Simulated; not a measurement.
# C2H7InS2: a spread of methods and bases

How do the results and run time of C2H7InS2 respond when the settings are drawn wide?

Program: an electronic-structure code, Gaussian basis. Level of theory: the settings change from run to run. These are calculated values, not measurements.

## 1. The relaxed structure

The structure was relaxed beforehand with PBE0-D4 in a triple-zeta def2 set. In takes a core potential in def2 sets; no spin-orbit term is included.

SMILES `C[CH2][In]([SH])[SH]`, 12 atoms, charge 0, spin multiplicity 1.

Atoms are counted from 1 here; the program's logs count them from 0.

Bond lengths: C1–C2 1.521 Å, C1–H6 1.093 Å, C1–H7 1.095 Å, C1–H8 1.093 Å, C2–In3 2.153 Å, C2–H9 1.093 Å, C2–H10 1.093 Å, In3–S4 2.395 Å, In3–S5 2.388 Å, S4–H11 1.344 Å, S5–H12 1.343 Å. Angles: C2–C1–H6 112.0°, C2–C1–H7 111.2°, C2–C1–H8 112.0°, H6–C1–H7 107.1°, H6–C1–H8 107.3°, H7–C1–H8 107.1°, C1–C2–In3 113.6°, C1–C2–H9 111.6°, C1–C2–H10 111.6°, In3–C2–H9 106.5°, In3–C2–H10 106.6°, H9–C2–H10 106.6°, C2–In3–S4 121.9°, C2–In3–S5 125.0°, S4–In3–S5 113.1°, In3–S4–H11 93.5°, In3–S5–H12 93.7°.

## 2. r2SCAN/def2-mTZVPP

Options: multiplicity 3, relativity set to scalar.

Contents of in.yaml:

```yaml
crystal:
  periodic: [false, false, false]
  atoms:
    - {symbol: C, position_ang: [0.464290, -1.038082, 1.440958]}
    - {symbol: C, position_ang: [0.700209, 0.365866, 0.906435]}
    - {symbol: In, position_ang: [-0.288857, 0.754161, -0.966368]}
    - {symbol: S, position_ang: [-1.618693, -0.907934, -2.064525]}
    - {symbol: S, position_ang: [-0.198143, 2.820451, -2.160319]}
    - {symbol: H, position_ang: [-0.595967, -1.234543, 1.619354]}
    - {symbol: H, position_ang: [0.984719, -1.191957, 2.391631]}
    - {symbol: H, position_ang: [0.824245, -1.804378, 0.749728]}
    - {symbol: H, position_ang: [1.763270, 0.560038, 0.743044]}
    - {symbol: H, position_ang: [0.348931, 1.126904, 1.607792]}
    - {symbol: H, position_ang: [-1.401758, -1.829080, -1.110213]}
    - {symbol: H, position_ang: [-0.982245, 2.378554, -3.157518]}
basis:
  gaussian: {orbitals: def2-mTZVPP}
magnetization: {spin_polarized: true, initial_magnetization: 2}
hamiltonian: {xc: {name: r2SCAN}, pseudopotentials: {relativity: scalar}}
output: {forces: true}
```

The run is started by

```
$ dft run in.yaml --threads 4 --pin off --events-out ev --progress --plain --max-ram 10444MiB
```

Log, cut to the lines that bear on the results:

```text
Functional definition: r2SCAN
  name "r2SCAN"
  cite "Furness, Kaplan, Ning, Perdew & Sun, J. Phys. Chem. Lett. 11, 8208 (2020) doi:10.1021/acs.jpclett.0c02405"
  cite "Furness, Kaplan, Ning, Perdew & Sun, J. Phys. Chem. Lett. 11, 9248 (2020) doi:10.1021/acs.jpclett.0c03077"
  parent r2scan
[...]
1634 factors; their error is unknown
[...]
mean field -29083.89437135 eV, -1068.8134043754 hartree, gradient 2.7e-6 eV, S^2 2.008696; 17 other end points of the search recorded, 0 dependent functions left out
[...]
reference -29083.89440180 eV, -1068.8134054946 hartree; 37, 35 occupied and 126, 128 virtual orbitals, 1634 factors
Total energy: -29083.89440180 eV, -1068.8134054946 hartree
Relativity: scalar
Atom 0 at     0.464290    -1.038082     1.440958 Å, force    -0.106013     0.037037    -0.227920 eV/Å
Atom 1 at     0.700209     0.365866     0.906435 Å, force     0.460486     0.056529     0.760137 eV/Å
Atom 2 at    -0.288857     0.754161    -0.966368 Å, force     0.553651    -0.209362     1.011353 eV/Å
Atom 3 at    -1.618693    -0.907934    -2.064525 Å, force    -0.689845    -0.820543    -0.874355 eV/Å
Atom 4 at    -0.198143     2.820451    -2.160319 Å, force     0.107909     1.071125    -0.688273 eV/Å
Atom 5 at    -0.595967    -1.234543     1.619354 Å, force    -0.073261     0.035893     0.046397 eV/Å
Atom 6 at     0.984719    -1.191957     2.391631 Å, force     0.042700     0.044840     0.070060 eV/Å
Atom 7 at     0.824245    -1.804378     0.749728 Å, force     0.073043    -0.011401    -0.039094 eV/Å
Atom 8 at     1.763270     0.560038     0.743044 Å, force    -0.016116    -0.114947    -0.098612 eV/Å
Atom 9 at     0.348931     1.126904     1.607792 Å, force    -0.114452    -0.083331    -0.009539 eV/Å
Atom 10 at    -1.401758    -1.829080    -1.110213 Å, force    -0.051438    -0.062048     0.141780 eV/Å
Atom 11 at    -0.982245     2.378554    -3.157518 Å, force    -0.186663     0.056208    -0.091933 eV/Å
Dipole moment:    -0.039221    -0.162348     0.060731 e Å
```

It took 60 s on 4 threads of Intel Xeon Platinum 8375C at 2.90GHz, shared host; peak memory 0.62 GiB.

Largest force 1.383 eV/Å, dipole 0.85 D, ⟨S²⟩ 2.009.

## 3. B97/def2-mTZVP

This run has multiplicity 3, restricted open-shell orbitals, atoms shaken by 0.03 Å, the search for lower states set to off.

Contents of in.yaml:

```yaml
crystal:
  periodic: [false, false, false]
  atoms:
    - {symbol: C, position_ang: [0.482863, -0.979974, 1.448949]}
    - {symbol: C, position_ang: [0.702062, 0.326966, 0.938764]}
    - {symbol: In, position_ang: [-0.310149, 0.783560, -0.934449]}
    - {symbol: S, position_ang: [-1.640755, -0.860273, -2.060401]}
    - {symbol: S, position_ang: [-0.191438, 2.790545, -2.168214]}
    - {symbol: H, position_ang: [-0.578750, -1.226984, 1.653663]}
    - {symbol: H, position_ang: [0.987412, -1.150290, 2.332289]}
    - {symbol: H, position_ang: [0.866882, -1.773628, 0.756961]}
    - {symbol: H, position_ang: [1.808183, 0.569841, 0.785799]}
    - {symbol: H, position_ang: [0.321298, 1.110180, 1.677806]}
    - {symbol: H, position_ang: [-1.372158, -1.830871, -1.088517]}
    - {symbol: H, position_ang: [-1.005301, 2.351220, -3.170311]}
basis:
  gaussian: {orbitals: def2-mTZVP}
magnetization: {spin_polarized: false, initial_magnetization: 2}
hamiltonian: {xc: {name: B97}}
scf: {lower_state_search: off}
```

Same command.

Log, cut to the lines that bear on the results:

```text
Functional definition: B97
  name "B97"
  cite "Becke, J. Chem. Phys. 107, 8554 (1997) doi:10.1063/1.475007"
[...]
      + integral(e_c_pw_opposite_spin*poly(b97_u_opposite, cos0, cos1, cos2))
[...]
1426 factors; integrals over basis functions are off by at most 1.1e-3 eV
[...]
mean field -29027.63000798 eV, -1066.7457271591 hartree, gradient 2.5e-6 eV, S^2 2.000000; 0 other end points of the search recorded, 0 dependent functions left out
reference -29027.63005009 eV, -1066.7457287064 hartree; 37, 35 occupied and 102, 104 virtual orbitals, 1426 factors
Total energy: -29027.63005009 eV, -1066.7457287064 hartree
Checks for a lower state left out: stability, starts, cluster_reference, orbital_swaps, neighbouring_geometries, increment
```

Run time: 6 s. Hardware: 4 threads of Intel Xeon Platinum 8375C at 2.90GHz, shared host; peak memory 0.48 GiB.

## 4. rPW86-PBE/def2-SVP

Options: charge +1, multiplicity 2, D3(BJ) with three-body dispersion, high accuracy.

Contents of in.yaml:

```yaml
crystal:
  periodic: [false, false, false]
  atoms:
    - {symbol: C, position_ang: [0.464290, -1.038082, 1.440958]}
    - {symbol: C, position_ang: [0.700209, 0.365866, 0.906435]}
    - {symbol: In, position_ang: [-0.288857, 0.754161, -0.966368]}
    - {symbol: S, position_ang: [-1.618693, -0.907934, -2.064525]}
    - {symbol: S, position_ang: [-0.198143, 2.820451, -2.160319]}
    - {symbol: H, position_ang: [-0.595967, -1.234543, 1.619354]}
    - {symbol: H, position_ang: [0.984719, -1.191957, 2.391631]}
    - {symbol: H, position_ang: [0.824245, -1.804378, 0.749728]}
    - {symbol: H, position_ang: [1.763270, 0.560038, 0.743044]}
    - {symbol: H, position_ang: [0.348931, 1.126904, 1.607792]}
    - {symbol: H, position_ang: [-1.401758, -1.829080, -1.110213]}
    - {symbol: H, position_ang: [-0.982245, 2.378554, -3.157518]}
basis:
  gaussian: {orbitals: def2-SVP}
total_charge: 1
magnetization: {spin_polarized: true, initial_magnetization: 1}
hamiltonian: {xc: {name: rPW86-PBE}, dispersion: d3bjatm}
accuracy: high
output: {forces: true}
```

Same command.

Log, cut to the lines that bear on the results:

```text
Functional definition: rPW86-PBE
  name "rPW86-PBE"
  cite "Murray, Lee & Langreth, J. Chem. Theory Comput. 5, 2754 (2009) doi:10.1021/ct900365q"
  cite "Perdew, Burke & Ernzerhof, Phys. Rev. Lett. 77, 3865 (1996) doi:10.1103/PhysRevLett.77.3865"
  parent pbe
[...]
2983 factors; integrals over basis functions are off by at most 5.3e-8 eV
[...]
mean field -29047.49613438 eV, -1067.4757938383 hartree, gradient 1.7e-8 eV, S^2 0.754374; 6 other end points of the search recorded, 0 dependent functions left out
[...]
reference -29047.49615016 eV, -1067.4757944183 hartree; 36, 35 occupied and 89, 90 virtual orbitals, 2983 factors
Total energy: -29047.80115550 eV, -1067.4870031579 hartree
Atom 0 at     0.464290    -1.038082     1.440958 Å, force    -0.233432     0.154784    -0.542124 eV/Å
Atom 1 at     0.700209     0.365866     0.906435 Å, force     0.274910    -0.481831     0.792548 eV/Å
Atom 2 at    -0.288857     0.754161    -0.966368 Å, force     0.519144    -0.080162     0.918293 eV/Å
Atom 3 at    -1.618693    -0.907934    -2.064525 Å, force    -0.683680    -0.447715    -1.146615 eV/Å
Atom 4 at    -0.198143     2.820451    -2.160319 Å, force     0.388718     1.168214    -0.307075 eV/Å
Atom 5 at    -0.595967    -1.234543     1.619354 Å, force    -0.469841    -0.097394     0.211570 eV/Å
Atom 6 at     0.984719    -1.191957     2.391631 Å, force     0.254569     0.027074     0.441913 eV/Å
Atom 7 at     0.824245    -1.804378     0.749728 Å, force     0.248790    -0.370096    -0.226782 eV/Å
Atom 8 at     1.763270     0.560038     0.743044 Å, force     0.458333     0.155331    -0.320480 eV/Å
Atom 9 at     0.348931     1.126904     1.607792 Å, force    -0.294059     0.446239     0.160486 eV/Å
Atom 10 at    -1.401758    -1.829080    -1.110213 Å, force     0.001690    -0.402630     0.471943 eV/Å
Atom 11 at    -0.982245     2.378554    -3.157518 Å, force    -0.465143    -0.071814    -0.453676 eV/Å
Dipole moment:    -0.036607    -0.146163     0.048041 e Å
```

It took 44 s on 4 threads of Intel Xeon Platinum 8375C at 2.90GHz, shared host; peak memory 1 GiB.

Largest force 1.408 eV/Å, ⟨S²⟩ 0.754.

## 5. wB97/def2-TZVPD

This run has a grid of angular degree 23.

in.yaml, as its differences from that of step 4:

```diff
@@ -16,7 +16,3 @@
 basis:
-  gaussian: {orbitals: def2-SVP}
-total_charge: 1
-magnetization: {spin_polarized: true, initial_magnetization: 1}
-hamiltonian: {xc: {name: rPW86-PBE}, dispersion: d3bjatm}
-accuracy: high
-output: {forces: true}
+  gaussian: {orbitals: def2-TZVPD, final_grid: {core_spheres: 8, valence_spheres: 7, degree: 23}}
+hamiltonian: {xc: {name: wB97}}
```

Launched as before.

Log, cut to the lines that bear on the results:

```text
Functional definition: wB97
  name "wB97"
  cite "Chai & Head-Gordon, J. Chem. Phys. 128, 084106 (2008) doi:10.1063/1.2834918"
  cite "Becke, J. Chem. Phys. 107, 8554 (1997) doi:10.1063/1.475007"
[...]
  # The coefficients of nought are those of the uniform gas.
[...]
      + integral(e_c_pw_opposite_spin*poly(b97_u_opposite, 1, cos1, cos2, cos3, cos4))
1722 factors; their error is unknown
788 factors; integrals over basis functions are off by at most 4.1e-5 eV
[...]
mean field -29036.65244823 eV, -1067.0772957226 hartree, gradient 4.4e-5 eV, S^2 0.000000; 0 other end points of the search recorded, 0 dependent functions left out
reference -29036.65242845 eV, -1067.0772949958 hartree; 36, 36 occupied and 249, 249 virtual orbitals, 1722 factors
Total energy: -29036.65242845 eV, -1067.0772949958 hartree
```

Run time: 3.5 s. Hardware: 4 threads of Intel Xeon Platinum 8375C at 2.90GHz, shared host; peak memory 0.85 GiB.

## 6. HF/def2-mTZVPP

This run has high accuracy.

in.yaml, as its differences from that of step 5:

```diff
@@ -16,3 +16,4 @@
 basis:
-  gaussian: {orbitals: def2-TZVPD, final_grid: {core_spheres: 8, valence_spheres: 7, degree: 23}}
-hamiltonian: {xc: {name: wB97}}
+  gaussian: {orbitals: def2-mTZVPP}
+hamiltonian: {xc: {name: HF}}
+accuracy: high
```

Launched as before.

Log:

```text
Functional definition: HF
  name "HF"
  cite "Fock, Z. Phys. 61, 126 (1930) doi:10.1007/BF01340294"
  parent pbe
  exchange = exact_x
  correlation = 0
3564 factors; integrals over basis functions are off by at most 3.0e-8 eV
mean field evaluation 1: about -28955.0578 eV, gradient 3.1e1 eV
mean field evaluation 2: about -28955.1588 eV, gradient 3.1e1 eV
mean field evaluation 4: about -28958.0617 eV, gradient 3.4e0 eV
mean field evaluation 8: about -28958.1146 eV, gradient 3.3e-4 eV
mean field -28958.11457334 eV, -1064.1910820552 hartree, gradient 1.5e-8 eV, S^2 0.000000; 0 other end points of the search recorded, 0 dependent functions left out
reference -28958.11457334 eV, -1064.1910820552 hartree; 36, 36 occupied and 127, 127 virtual orbitals, 3564 factors
Total energy: -28958.11457334 eV, -1064.1910820552 hartree
```

Wall time 4 s (4 threads of Intel Xeon Platinum 8375C at 2.90GHz, shared host); peak memory 0.87 GiB.

(Continued in part 2 of 2.)
